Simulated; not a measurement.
# HfO2: a O vacancy, part 3 of 4

What does a O vacancy do to the electrons of HfO2? The defect is relaxed in a supercell and its densities are compared with the perfect crystal's.

DFT PBE, scalar-relativistic, plane waves, PAW. The steps go on from the part before.

**5. Energy-resolved densities of the defect cell**

The input, input.yaml:

```yaml
crystal:
  lattice:
    - [-5.115, 5.115, 0.0]
    - [0.0, 5.115, 5.115]
    - [2.5575, 7.6725, -5.115]
  atoms:
    - { symbol: Hf, position: [-0.0097299213, 0.0154225442, 0.0040078468] }
    - { symbol: Hf, position: [0.6729062366, 0.3312768105, 0.322830388] }
    - { symbol: Hf, position: [0.3347299946, 0.6608771367, 0.6696988657] }
    - { symbol: Hf, position: [0.4982865615, 0.4996476325, -0.0003126906] }
    - { symbol: Hf, position: [0.1675981892, 0.8315093926, 0.333275814] }
    - { symbol: Hf, position: [0.8349257662, 0.1655177853, 0.6679837746] }
    - { symbol: Hf, position: [0.0023530151, 0.4996250267, -0.000331482] }
    - { symbol: Hf, position: [0.6674813318, 0.8314257764, 0.3333270993] }
    - { symbol: Hf, position: [0.3314947936, 0.1655689648, 0.6679835926] }
    - { symbol: Hf, position: [0.4998989455, -0.0061989072, 0.0064856861] }
    - { symbol: Hf, position: [0.1698020371, 0.3257980076, 0.3346402649] }
    - { symbol: Hf, position: [0.8349768355, 0.6678860118, 0.662090996] }
    - { symbol: O, position: [0.4637993835, 0.6354303862, 0.4371321255] }
    - { symbol: O, position: [0.1362911197, -0.0353619988, 0.7625044736] }
    - { symbol: O, position: [0.2799985878, 0.8670608396, 0.0700681046] }
    - { symbol: O, position: [0.9503177796, 0.1993386084, 0.4018417892] }
    - { symbol: O, position: [0.6188511942, 0.5328723183, 0.7342325652] }
    - { symbol: O, position: [0.7828452596, 0.8670069358, 0.0701163007] }
    - { symbol: O, position: [0.4485160891, 0.1992269804, 0.4018396827] }
    - { symbol: O, position: [0.1139613842, 0.5329795352, 0.7342088981] }
    - { symbol: O, position: [0.299649571, 0.3004522205, 0.1000485243] }
    - { symbol: O, position: [0.9718015292, 0.6332759518, 0.4228342489] }
    - { symbol: O, position: [0.6301605551, -0.0363895731, 0.7759496335] }
    - { symbol: O, position: [0.3826143263, -0.033518055, 0.2681763961] }
    - { symbol: O, position: [0.0481791946, 0.3050389643, 0.5985642296] }
    - { symbol: O, position: [0.7162433169, 0.6243089244, 0.9431222448] }
    - { symbol: O, position: [0.8531808453, 0.5292271287, 0.2317087035] }
    - { symbol: O, position: [0.5457898437, 0.8660084632, 0.5662548123] }
    - { symbol: O, position: [0.1823776121, 0.2004575772, 0.9034782264] }
    - { symbol: O, position: [0.3855861131, 0.5291913846, 0.2318250741] }
    - { symbol: O, position: [0.0218321813, 0.8659969805, 0.5661549767] }
    - { symbol: O, position: [0.7134566475, 0.2004395832, 0.9035279242] }
    - { symbol: O, position: [0.8788865459, -0.0207407191, 0.2629133599] }
    - { symbol: O, position: [0.5464276979, 0.2977503833, 0.6093101105] }
    - { symbol: O, position: [0.2200505783, 0.629457785, 0.9304011937] }
magnetization:
  spin_polarized: true
basis:
  ecutwfc: 420
  fft_grid_basis: typed
kpoints:
  mp_grid: { grid: [2, 2, 2] }
hamiltonian:
  xc: pbe
  pseudopotentials: { kind: paw }
scf:
  occupations: { method: gaussian, width: 0.05 }
  n_extra_bands: 13
output:
  forces: true
  stress: false
  eigenvalues: true
  bader: false
  write_density: false
  volumetric_format: npy
  populations: true
  band_densities:
    - { e_range: [-1.32, -0.71] }
    - { e_range: [0.71, 1.32] }
    - { e_range: [-1.01, -0.69] }
  dos:
    e_range: [-30, 8]
    de: 0.02
    method: { smearing: { sigma: 0.03, scheme: gaussian } }
    projected: { site_lists: { Hf: [Hf], O: [O] } }
checkpoint:
  read: start.run
  write: ck
  compress: false
  write_wavefunctions: false
  write_every: 100000
```

The run is started by

```
$ dft run input.yaml --threads 4 --pin off --max-ram 10240MiB --backend cpu --events-out ev --progress --plain --runs-dir out
```

Standard output, cut to the lines that bear on the results:

```text
Warning: checkpoint.read: spin seed differs: saved f325f5d53ad8…, current 87c367b2c66f…; the loaded state replaces the seed-built initial guess (but the starting_ns of a DFT+U solve that opens without the state's occupation matrices), so the run may converge into the producing seed's [...]
Warning: RAYON_NUM_THREADS=4 ignored (pool sized by the plan → 4); use --threads N
scf.n_extra_bands = 13 over 225 filled bands (N_el = 450.0): the run solves 238 bands
[...]
Pseudopotentials: kind: paw
Pseudopotential: Hf, paw, valence charge 26, recommended cutoff 420 eV (normal), Hf.paw
[...]
    27      O      6.6744     0.0000
    28      O      6.6632     0.0000
    29      O      6.6651     0.0000
    30      O      6.6743     0.0000
    31      O      6.6633     0.0000
    32      O      6.6649     0.0000
    33      O      6.6811     0.0000
    34      O      6.6910     0.0000
  spilling = 0.002595 (of n_electrons = 450.000000)
--- Band densities, each state counted as filled ---
  window                                       electrons  max residual (eV)  cut levels
  e_range: [-1.32, -0.71]            1.000000 + 1.000000             2.1e-6           0
  e_range: [0.71, 1.32]              2.000000 + 2.000000             2.5e-6           0
  e_range: [-1.01, -0.69]            1.000000 + 1.000000             2.1e-6           0
```

Wall time 8.6 min (4 threads of Arm Neoverse N1, shared host); peak memory 3.1 GiB.

A state near the Fermi level.

The state is localised: about 85 % lies on the atoms within 3.2 Å of the site, which are 30 % of all atoms; mostly on two Hf atoms 2.1 Å from the site (45 % together), two Hf atoms 2.2 Å from the site (15 % together) and one O atom 2.7 Å from the site (under 10 %). Its character is Hf 5d (65 %), O 2p (15 %) and Hf 6s (15 %). The window holds 2 spin-orbitals, filled. The perfect supercell's gap is 3.7 eV at this level.

(Continued in part 4 of 4.)
